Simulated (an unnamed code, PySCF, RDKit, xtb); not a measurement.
# C7H14O2: which of the isomers drawn lies lowest?, part 2 of 2

Which of a sample of isomers of C7H14O2 is the most stable in the gas at 298.15 K, and what are its properties? The sample is small against all isomers, and the most stable one of this formula need not be in it.

xtb, the unnamed code and PySCF; isolated molecules. The steps go on from the part before.

## Step 10: c369b at PBE0-D4/def2-TZVP

File input.yaml:

```yaml
basis:
  gaussian: {orbitals: def2-TZVP}
crystal:
  periodic: [false, false, false]
  atoms:
    - {symbol: C, position_ang: [-0.266149, -1.912168, 3.307530]}
    - {symbol: C, position_ang: [-0.219715, -0.498910, 2.739386]}
    - {symbol: C, position_ang: [-0.105655, -0.470819, 1.227007]}
    - {symbol: C, position_ang: [0.042999, 0.979703, -0.655069]}
    - {symbol: C, position_ang: [-1.329685, 0.962940, -1.335584]}
    - {symbol: C, position_ang: [-1.150053, 1.120570, -2.849559]}
    - {symbol: C, position_ang: [-2.262334, 2.030474, -0.754843]}
    - {symbol: O, position_ang: [-0.064462, -1.448980, 0.503997]}
    - {symbol: O, position_ang: [-0.049326, 0.810351, 0.773884]}
    - {symbol: H, position_ang: [-1.129077, -2.475496, 2.901694]}
    - {symbol: H, position_ang: [-0.350067, -1.892576, 4.411573]}
    - {symbol: H, position_ang: [0.645801, -2.479501, 3.037036]}
    - {symbol: H, position_ang: [0.632055, 0.086641, 3.147600]}
    - {symbol: H, position_ang: [-1.122955, 0.087986, 3.013833]}
    - {symbol: H, position_ang: [0.537603, 1.963006, -0.796154]}
    - {symbol: H, position_ang: [0.686905, 0.178756, -1.072141]}
    - {symbol: H, position_ang: [-1.766583, -0.041319, -1.141069]}
    - {symbol: H, position_ang: [-2.127198, 1.078247, -3.371100]}
    - {symbol: H, position_ang: [-0.683935, 2.098462, -3.097151]}
    - {symbol: H, position_ang: [-0.506999, 0.321999, -3.272608]}
    - {symbol: H, position_ang: [-2.362690, 1.922549, 0.343096]}
    - {symbol: H, position_ang: [-3.274647, 1.963124, -1.201946]}
    - {symbol: H, position_ang: [-1.871785, 3.050848, -0.958139]}
magnetization: {spin_polarized: false, initial_magnetization: 0}
hamiltonian: {xc: pbe0, dispersion: d4}
```

Started as:

```sh
$ dft run input.yaml --threads 4 --pin off --max-ram 8700MiB --events-out events.jsonl --progress --plain --runs-dir runs
```

Output (excerpt; [...] marks lines left out):

```text
Warning: RAYON_NUM_THREADS=4 ignored (pool sized by the plan → 4); use --threads N
Functional definition: PBE0
  name "PBE0"
[...]
2178 factors; their error is unknown
[...]
mean field -11573.23170120 eV, -425.3084204009 hartree, gradient 4.3e-5 eV, S^2 0.000000; 0 other end points of the search recorded, 0 dependent functions left out
reference -11573.23174449 eV, -425.3084219920 hartree; 36, 36 occupied and 327, 327 virtual orbitals, 2178 factors
Total energy: -11573.65387989 eV, -425.3239351815 hartree
```

It took 7.5 s on 4 threads of Arm Neoverse V1, shared host; peak memory 1.1 GiB.

## Step 11: Putting it together

Energies in kcal/mol from c369b; G adds the thermal terms to the PBE0-D4/def2-TZVP energy. The columns left of the relaxed level are at the tight-binding geometries.

```tsv
label	SMILES	spin	GFN2-xTB	HF/STO-3G	r2SCAN-D4/def2-SVP	PBE-D3(BJ)/def2-SVP	PBE0-D4/def2-TZVP	G	share at equilibrium
c369b	CCC(=O)OCC(C)C	singlet	0.0	0.0	0.0	0.0	0.0	0.0	51.5 %
c358b	CCOC(=O)C(C)(C)C	singlet	-1.4	0.7	-0.9	-0.1	0.1	0.5	23.6 %
c558b	CCOC(=O)CC(C)C	singlet	-0.3	0.7	0.3	0.3	0.1	0.6	18.3 %
c109a	CC(=O)OCCC(C)C	singlet	-0.2	2.8	1.2	0.6	0.8	1.3	6.1 %
c413d	CCCCC(=O)OCC	singlet	1.5	2.5	1.8	1.3	1.7	2.8	0.5 %
c639a	CO[C@@H]1CCC[C@H]1CO	singlet	11.4	-2.4	27.7	26.4	23.2	26.1	< 0.1 %
c945a	CC(C)C1COCOC1	singlet	7.5	-9.4	25.7	25.7	23.3	28.2	< 0.1 %
```

Lowest found: c369b, `CCC(=O)OCC(C)C`, a singlet. Some bond lengths: C1–C2 1.524 Å, C2–C3 1.517 Å, C4–C5 1.532 Å, C5–C6 1.533 Å, C5–C7 1.532 Å, C3–O8 1.217 Å, C3–O9 1.360 Å, C4–O9 1.442 Å, C1–H10 1.108 Å, C1–H11 1.107 Å, C1–H12 1.108 Å, C2–H13 1.111 Å, C2–H14 1.112 Å, C4–H15 1.110 Å, C4–H16 1.109 Å, C5–H17 1.112 Å. Some angles: C1–C2–C3 113.0°, C2–C3–O8 125.4°, C2–C3–O9 110.7°, O8–C3–O9 123.9°, C4–C5–C6 109.4°, C4–C5–C7 111.7°, C6–C5–C7 112.0°, C5–C4–O9 112.4°, C3–O9–C4 116.3°, C1–C2–H13 112.0°.

```xyz
23

C    -0.2661   -1.9122    3.3075
C    -0.2197   -0.4989    2.7394
C    -0.1057   -0.4708    1.2270
C     0.0430    0.9797   -0.6551
C    -1.3297    0.9629   -1.3356
C    -1.1501    1.1206   -2.8496
C    -2.2623    2.0305   -0.7548
O    -0.0645   -1.4490    0.5040
O    -0.0493    0.8104    0.7739
H    -1.1291   -2.4755    2.9017
H    -0.3501   -1.8926    4.4116
H     0.6458   -2.4795    3.0370
H     0.6321    0.0866    3.1476
H    -1.1230    0.0880    3.0138
H     0.5376    1.9630   -0.7962
H     0.6869    0.1788   -1.0721
H    -1.7666   -0.0413   -1.1411
H    -2.1272    1.0782   -3.3711
H    -0.6839    2.0985   -3.0972
H    -0.5070    0.3220   -3.2726
H    -2.3627    1.9225    0.3431
H    -3.2746    1.9631   -1.2019
H    -1.8718    3.0508   -0.9581
```

## Step 12: Density, orbitals and dipole (PBE0/def2-SVPD)

input.yaml: that of step 10 with these lines changed.

```diff
@@ -1,3 +1 @@
-basis:
-  gaussian: {orbitals: def2-TZVP}
 crystal:
@@ -28,3 +26,6 @@
     - {symbol: H, position_ang: [-1.871785, 3.050848, -0.958139]}
-magnetization: {spin_polarized: false, initial_magnetization: 0}
-hamiltonian: {xc: pbe0, dispersion: d4}
+basis:
+  gaussian: {orbitals: def2-SVPD}
+total_charge: 0
+hamiltonian: {xc: {name: PBE0}}
+output: {forces: true, orbitals: {seedname: orbitals}}
```

Started as:

```sh
$ dft run input.yaml --threads 4 --pin off --max-ram 8700MiB --events-out events.jsonl --progress --plain --runs-dir runs
```

Output (excerpt; [...] marks lines left out):

```text
Warning: RAYON_NUM_THREADS=4 ignored (pool sized by the plan → 4); use --threads N
[... 2 set-up lines as earlier in the session ...]
[...]
2449 factors; their error is unknown
[...]
mean field -11561.28509948 eV, -424.8693908854 hartree, gradient 6.0e-5 eV, S^2 0.000000; 0 other end points of the search recorded, 0 dependent functions left out
[...]
reference -11561.28514801 eV, -424.8693926689 hartree; 36, 36 occupied and 262, 262 virtual orbitals, 2449 factors
[...]
Atom 18 at    -0.683935     2.098462    -3.097151 Å, force    -0.134471    -0.274712     0.080189 eV/Å
Atom 19 at    -0.506999     0.321999    -3.272608 Å, force    -0.187258     0.222129     0.141002 eV/Å
Atom 20 at    -2.362690     1.922549     0.343096 Å, force     0.015236     0.028911    -0.324407 eV/Å
Atom 21 at    -3.274647     1.963124    -1.201946 Å, force     0.304327     0.001930     0.122789 eV/Å
Atom 22 at    -1.871785     3.050848    -0.958139 Å, force    -0.102578    -0.295646     0.049316 eV/Å
Dipole moment:    -0.059761     0.320458     0.106427 e Å
```

It took 13 s on 4 threads of Arm Neoverse V1, shared host; peak memory 1.2 GiB.

## Step 13: Electronic excitations (TD-PBE0/def2-SVPD)

An in-house driver calls PySCF's response routines at TD-PBE0/def2-SVPD; it has no typed input.

Output:

```text
coarse grid: 18456 points
cycle   1  E = -424.6318314693  dE =  7.738e-01  |g| = 8.879e-01  |ddm| = 7.080e+00
cycle   2  E = -424.2874905774  dE =  3.443e-01  |g| = 1.613e+00  |ddm| = 3.181e+00
cycle   3  E = -424.7798419729  dE = -4.924e-01  |g| = 2.794e-01  |ddm| = 2.442e+00
cycle   4  E = -424.7948212612  dE = -1.498e-02  |g| = 8.180e-02  |ddm| = 4.019e-01
cycle   5  E = -424.7958633308  dE = -1.042e-03  |g| = 2.886e-02  |ddm| = 1.133e-01
cycle   6  E = -424.7960466844  dE = -1.834e-04  |g| = 5.012e-03  |ddm| = 5.034e-02
cycle   7  E = -424.7960521881  dE = -5.504e-06  |g| = 1.153e-03  |ddm| = 1.151e-02
final grid: 176080 points
cycle   8  E = -424.8694243400  dE = -4.482e-05  |g| = 1.387e-02  |ddm| = 1.838e-01
cycle   9  E = -424.8693723860  dE =  5.195e-05  |g| = 2.144e-02  |ddm| = 5.355e-02
cycle  10  E = -424.8694643836  dE = -9.200e-05  |g| = 2.501e-03  |ddm| = 2.992e-02
cycle  11  E = -424.8694656079  dE = -1.224e-06  |g| = 5.069e-04  |ddm| = 3.320e-03
cycle  12  E = -424.8694656493  dE = -4.145e-08  |g| = 2.201e-04  |ddm| = 8.324e-04
cycle  13  E = -424.8694656589  dE = -9.593e-09  |g| = 3.621e-05  |ddm| = 3.627e-04
cycle  14  E = -424.8694656592  dE = -2.939e-10  |g| = 1.127e-05  |ddm| = 1.009e-04
converged SCF energy = -424.8694656592

Static polarisability (au): isotropic 94.918, principal 81.244 90.171 113.340

Singlet excitations
state   eV       nm        f      main configurations
  1   5.8227    212.9   0.00075   H->L 0.95
  2   7.4734    165.9   0.00438   H->L+1 0.77, H-1->L 0.15
  3   7.5606    164.0   0.12573   H-1->L 0.77, H->L+1 0.15
  4   8.0056    154.9   0.01070   H-1->L+1 0.92
  5   8.0764    153.5   0.00288   H-2->L 0.51, H-3->L 0.27, H-6->L 0.09
  6   8.1490    152.1   0.00134   H->L+2 0.87
  7   8.3478    148.5   0.00693   H->L+3 0.87
  8   8.4186    147.3   0.00743   H-3->L 0.40, H-2->L 0.36, H->L+4 0.12

Triplet excitations (Tamm-Dancoff, eV): 5.2685 5.9403 7.3845
```

The roots found:

```tsv
excited state	energy (eV)	strength
1	5.823	0.0008
2	7.473	0.0044
3	7.561	0.1257
4	8.006	0.0107
5	8.076	0.0029
6	8.149	0.0013
7	8.348	0.0069
8	8.419	0.0074
```

## Step 14: NMR shieldings (GIAO PBE0/pcSseg-1)

An in-house driver calls PySCF's response routines at GIAO PBE0/pcSseg-1; it has no typed input.

Output:

```text
coarse grid: 18456 points
cycle   1  E = -424.8587481990  dE =  8.546e-01  |g| = 9.235e-01  |ddm| = 3.985e+00
cycle   2  E = -424.5153186679  dE =  3.434e-01  |g| = 1.646e+00  |ddm| = 1.778e+00
cycle   3  E = -425.0110392950  dE = -4.957e-01  |g| = 2.957e-01  |ddm| = 1.315e+00
cycle   4  E = -425.0272708433  dE = -1.623e-02  |g| = 8.484e-02  |ddm| = 2.492e-01
cycle   5  E = -425.0283204374  dE = -1.050e-03  |g| = 2.909e-02  |ddm| = 5.766e-02
cycle   6  E = -425.0285000281  dE = -1.796e-04  |g| = 5.584e-03  |ddm| = 2.250e-02
cycle   7  E = -425.0285064686  dE = -6.441e-06  |g| = 1.333e-03  |ddm| = 5.039e-03
final grid: 176080 points
cycle   8  E = -425.1036029884  dE = -3.256e-05  |g| = 1.505e-02  |ddm| = 3.089e-02
cycle   9  E = -425.1035449223  dE =  5.807e-05  |g| = 2.321e-02  |ddm| = 2.590e-02
cycle  10  E = -425.1036473709  dE = -1.024e-04  |g| = 2.706e-03  |ddm| = 1.585e-02
cycle  11  E = -425.1036487521  dE = -1.381e-06  |g| = 4.957e-04  |ddm| = 1.894e-03
cycle  12  E = -425.1036487890  dE = -3.697e-08  |g| = 2.163e-04  |ddm| = 4.675e-04
cycle  13  E = -425.1036487980  dE = -8.953e-09  |g| = 3.208e-05  |ddm| = 1.645e-04
cycle  14  E = -425.1036487982  dE = -2.091e-10  |g| = 1.061e-05  |ddm| = 3.708e-05
converged SCF energy = -425.1036487982

GIAO shielding tensors (ppm)
atom      isotropic    diamagn.    paramagn.     s11        s22        s33       span
  0 C      172.744     242.767     -70.023    165.781    171.230    181.220     15.439
  1 C      153.214     251.652     -98.438    136.418    144.722    178.501     42.083
  2 C        1.197     253.248    -252.051   -101.461     40.419     64.633    166.094
  3 C      110.211     249.238    -139.027     70.574    112.116    147.944     77.370
  4 C      153.174     249.075     -95.902    141.435    156.426    161.660     20.225
  5 C      162.907     246.383     -83.476    148.352    154.108    186.261     37.909
  6 C      162.430     247.054     -84.624    148.322    155.837    183.131     34.809
  7 O     -113.340     406.165    -519.505   -423.384   -243.034    326.397    749.782
  8 O      115.323     405.078    -289.756    -76.924    207.794    215.098    292.022
  9 H       29.788      27.772       2.016     25.661     28.252     35.450      9.789
 10 H       30.202      24.285       5.917     25.591     27.640     37.375     11.783
 11 H       29.822      27.739       2.084     25.714     27.912     35.842     10.128
 12 H       28.749      30.705      -1.957     23.861     29.537     32.848      8.987
 13 H       28.792      30.813      -2.021     23.880     29.625     32.871      8.991
 14 H       28.095      33.672      -5.577     23.284     29.037     31.964      8.680
 15 H       26.395      34.669      -8.274     22.015     28.398     28.771      6.756
 16 H       29.193      34.715      -5.522     25.457     28.635     33.486      8.029
 17 H       29.998      28.047       1.950     25.840     27.448     36.705     10.866
 18 H       30.597      29.265       1.332     27.054     28.446     36.291      9.237
 19 H       30.009      29.995       0.015     25.208     28.009     36.810     11.601
 20 H       29.590      31.311      -1.721     24.024     29.633     35.114     11.090
 21 H       30.122      28.739       1.382     26.093     27.490     36.782     10.689
 22 H       30.572      29.769       0.803     27.498     27.943     36.276      8.778
```

Isotropic shieldings, averaged over atoms that the bond graph makes equivalent (absolute, not shifts):

```tsv
atoms	shielding (ppm)
C1	172.7
C2	153.2
C3	1.2
C4	110.2
C5	153.2
C6, C7	162.7
O8	-113.3
O9	115.3
H10, H11, H12	29.94
H13, H14	28.77
H15, H16	27.25
H17	29.19
H18, H19, H20, H21, H22, H23	30.15
```

## Step 15: The cation at the same geometry (PBE0/def2-SVPD)

File input.yaml:

```yaml
basis:
  gaussian: {orbitals: def2-SVPD}
crystal:
  periodic: [false, false, false]
  atoms:
    - symbol: C
      position_ang: [-0.266149, -1.912168, 3.307530]
    - symbol: C
      position_ang: [-0.219715, -0.498910, 2.739386]
    - symbol: C
      position_ang: [-0.105655, -0.470819, 1.227007]
    - symbol: C
      position_ang: [0.042999, 0.979703, -0.655069]
    - symbol: C
      position_ang: [-1.329685, 0.962940, -1.335584]
    - symbol: C
      position_ang: [-1.150053, 1.120570, -2.849559]
    - symbol: C
      position_ang: [-2.262334, 2.030474, -0.754843]
    - symbol: O
      position_ang: [-0.064462, -1.448980, 0.503997]
    - symbol: O
      position_ang: [-0.049326, 0.810351, 0.773884]
    - symbol: H
      position_ang: [-1.129077, -2.475496, 2.901694]
    - symbol: H
      position_ang: [-0.350067, -1.892576, 4.411573]
    - symbol: H
      position_ang: [0.645801, -2.479501, 3.037036]
    - symbol: H
      position_ang: [0.632055, 0.086641, 3.147600]
    - symbol: H
      position_ang: [-1.122955, 0.087986, 3.013833]
    - symbol: H
      position_ang: [0.537603, 1.963006, -0.796154]
    - symbol: H
      position_ang: [0.686905, 0.178756, -1.072141]
    - symbol: H
      position_ang: [-1.766583, -0.041319, -1.141069]
    - symbol: H
      position_ang: [-2.127198, 1.078247, -3.371100]
    - symbol: H
      position_ang: [-0.683935, 2.098462, -3.097151]
    - symbol: H
      position_ang: [-0.506999, 0.321999, -3.272608]
    - symbol: H
      position_ang: [-2.362690, 1.922549, 0.343096]
    - symbol: H
      position_ang: [-3.274647, 1.963124, -1.201946]
    - symbol: H
      position_ang: [-1.871785, 3.050848, -0.958139]
total_charge: 1
magnetization: {spin_polarized: true, initial_magnetization: 1}
hamiltonian: {xc: {name: PBE0}}
```

Started as:

```sh
$ dft run input.yaml --threads 4 --pin off --max-ram 8700MiB --events-out events.jsonl --progress --plain --runs-dir runs
```

Output (excerpt; [...] marks lines left out):

```text
Warning: RAYON_NUM_THREADS=4 ignored (pool sized by the plan → 4); use --threads N
[... 2 set-up lines as earlier in the session ...]
[...]
2449 factors; their error is unknown
[...]
mean field -11551.31941703 eV, -424.5031588102 hartree, gradient 1.9e-5 eV, S^2 0.758537; 7 other end points of the search recorded, 0 dependent functions left out
reference -11551.31946240 eV, -424.5031604778 hartree; 36, 35 occupied and 262, 263 virtual orbitals, 2449 factors
Total energy: -11551.31946240 eV, -424.5031604778 hartree
```

Wall time 45 s (4 threads of Arm Neoverse V1, shared host); peak memory 1.7 GiB.

Difference from the parent: 9.97 eV.

## Step 16: The anion at the same geometry (PBE0/def2-SVPD)

File input.yaml:

```yaml
basis:
  gaussian:
    orbitals: def2-SVPD
crystal:
  periodic: [false, false, false]
  atoms:
    - {symbol: C, position_ang: [-0.266149, -1.912168, 3.307530]}
    - {symbol: C, position_ang: [-0.219715, -0.498910, 2.739386]}
    - {symbol: C, position_ang: [-0.105655, -0.470819, 1.227007]}
    - {symbol: C, position_ang: [0.042999, 0.979703, -0.655069]}
    - {symbol: C, position_ang: [-1.329685, 0.962940, -1.335584]}
    - {symbol: C, position_ang: [-1.150053, 1.120570, -2.849559]}
    - {symbol: C, position_ang: [-2.262334, 2.030474, -0.754843]}
    - {symbol: O, position_ang: [-0.064462, -1.448980, 0.503997]}
    - {symbol: O, position_ang: [-0.049326, 0.810351, 0.773884]}
    - {symbol: H, position_ang: [-1.129077, -2.475496, 2.901694]}
    - {symbol: H, position_ang: [-0.350067, -1.892576, 4.411573]}
    - {symbol: H, position_ang: [0.645801, -2.479501, 3.037036]}
    - {symbol: H, position_ang: [0.632055, 0.086641, 3.147600]}
    - {symbol: H, position_ang: [-1.122955, 0.087986, 3.013833]}
    - {symbol: H, position_ang: [0.537603, 1.963006, -0.796154]}
    - {symbol: H, position_ang: [0.686905, 0.178756, -1.072141]}
    - {symbol: H, position_ang: [-1.766583, -0.041319, -1.141069]}
    - {symbol: H, position_ang: [-2.127198, 1.078247, -3.371100]}
    - {symbol: H, position_ang: [-0.683935, 2.098462, -3.097151]}
    - {symbol: H, position_ang: [-0.506999, 0.321999, -3.272608]}
    - {symbol: H, position_ang: [-2.362690, 1.922549, 0.343096]}
    - {symbol: H, position_ang: [-3.274647, 1.963124, -1.201946]}
    - {symbol: H, position_ang: [-1.871785, 3.050848, -0.958139]}
total_charge: -1
magnetization:
  spin_polarized: true
  initial_magnetization: 1
hamiltonian:
  xc: pbe0
scf:
  lower_state_search: "off"
```

Started as:

```sh
$ dft run input.yaml --threads 4 --pin off --max-ram 8700MiB --events-out events.jsonl --progress --plain --runs-dir runs
```

Output (excerpt; [...] marks lines left out):

```text
Warning: RAYON_NUM_THREADS=4 ignored (pool sized by the plan → 4); use --threads N
[... 2 set-up lines as earlier in the session ...]
[...]
2449 factors; their error is unknown
[...]
mean field -11559.73489357 eV, -424.8124218689 hartree, gradient 1.0e-5 eV, S^2 0.750562; 0 other end points of the search recorded, 0 dependent functions left out
reference -11559.73494663 eV, -424.8124238187 hartree; 37, 36 occupied and 261, 262 virtual orbitals, 2449 factors
Total energy: -11559.73494663 eV, -424.8124238187 hartree
Checks for a lower state left out: stability, starts, cluster_reference, orbital_swaps, neighbouring_geometries, increment
```

Run time: 19 s. Hardware: 4 threads of Arm Neoverse V1, shared host; peak memory 1.6 GiB.

Parent less the species with the added electron: -1.55 eV. The extra electron isn't bound at this geometry, so the number measures the basis, not the molecule.

## Step 17: The triplet at the same geometry (PBE0/def2-SVPD)

input.yaml: that of step 16 with these lines changed.

```diff
@@ -1,4 +1 @@
-basis:
-  gaussian:
-    orbitals: def2-SVPD
 crystal:
@@ -29,9 +26,9 @@
     - {symbol: H, position_ang: [-1.871785, 3.050848, -0.958139]}
-total_charge: -1
+basis:
+  gaussian:
+    orbitals: def2-SVPD
 magnetization:
   spin_polarized: true
-  initial_magnetization: 1
+  initial_magnetization: 2
 hamiltonian:
   xc: pbe0
-scf:
-  lower_state_search: "off"
```

Started as:

```sh
$ dft run input.yaml --threads 4 --pin off --max-ram 8700MiB --events-out events.jsonl --progress --plain --runs-dir runs
```

Output (excerpt; [...] marks lines left out):

```text
Warning: RAYON_NUM_THREADS=4 ignored (pool sized by the plan → 4); use --threads N
[... 2 set-up lines as earlier in the session ...]
[...]
2449 factors; their error is unknown
[...]
mean field -11556.04733748 eV, -424.6769066822 hartree, gradient 1.7e-5 eV, S^2 2.007160; 2 other end points of the search recorded, 0 dependent functions left out
reference -11556.04738642 eV, -424.6769084807 hartree; 37, 35 occupied and 261, 263 virtual orbitals, 2449 factors
Total energy: -11556.04738642 eV, -424.6769084807 hartree
```

Run time: 26 s. Hardware: 4 threads of Arm Neoverse V1, shared host; peak memory 1.6 GiB.

It lies 5.24 eV above the singlet.

## Step 18: Results

The summary covers parts 1 to 2.

```
                                           quantity                                                                     value
                             lowest structure found                                                   CCC(=O)OCC(C)C, singlet
                                      next finalist                       CCOC(=O)C(C)(C)C, singlet, 0.5 kcal/mol higher in G
          share at equilibrium, among the finalists                                                                    51.5 %
                                             funnel  52 starts, 51 minima at GFN2-xTB, 18 screening runs, 7 relaxed, 7 ranked
                     dipole moment (PBE0/def2-SVPD)                                                                    1.65 D
                       HOMO energy (PBE0/def2-SVPD)                                                                  -8.01 eV
                       LUMO energy (PBE0/def2-SVPD)                                                                   0.13 eV
                     HOMO–LUMO gap (PBE0/def2-SVPD)                                                                   8.14 eV
              lowest excitation (TD-PBE0/def2-SVPD)                                                       5.82 eV (f = 0.001)
       strongest of the states computed, same level                                                       7.56 eV (f = 0.126)
lowest triplet excitation, same level, Tamm-Dancoff                                                                   5.27 eV
                         vertical ionisation energy                                                                   9.97 eV
                         vertical electron affinity                        -1.55 eV (unbound: the value depends on the basis)
                      vertical triplet less singlet                                                                  +5.24 eV
```

`CCC(=O)OCC(C)C` comes out lowest. Its margin of 0.5 kcal/mol is inside the likely error of PBE0-D4/def2-TZVP with harmonic terms (about 3 kcal/mol), so the order of the first two is not settled. GFN2-xTB, r2SCAN-D4/def2-SVP and PBE-D3(BJ)/def2-SVP favour the singlet CCOC(=O)C(C)(C)C; HF/STO-3G favours the singlet CC(C)C1COCOC1 (c945b, not a finalist). 35 minima inside the window were never screened. Measured heats of formation are -536 kJ/mol (298.15 K; CRC Handbook of Chemistry and Physics) for c358b and -527 kJ/mol (298.15 K; CRC Handbook of Chemistry and Physics) for c558b: a difference of +9.0 kJ/mol, against +1.1 calculated. Lowest found is not proven lowest: the search is finite, and each finalist counts with one conformer. Only 14 drawn patterns were tried, so whole families of isomers are missing, and the result ranks this sample alone.
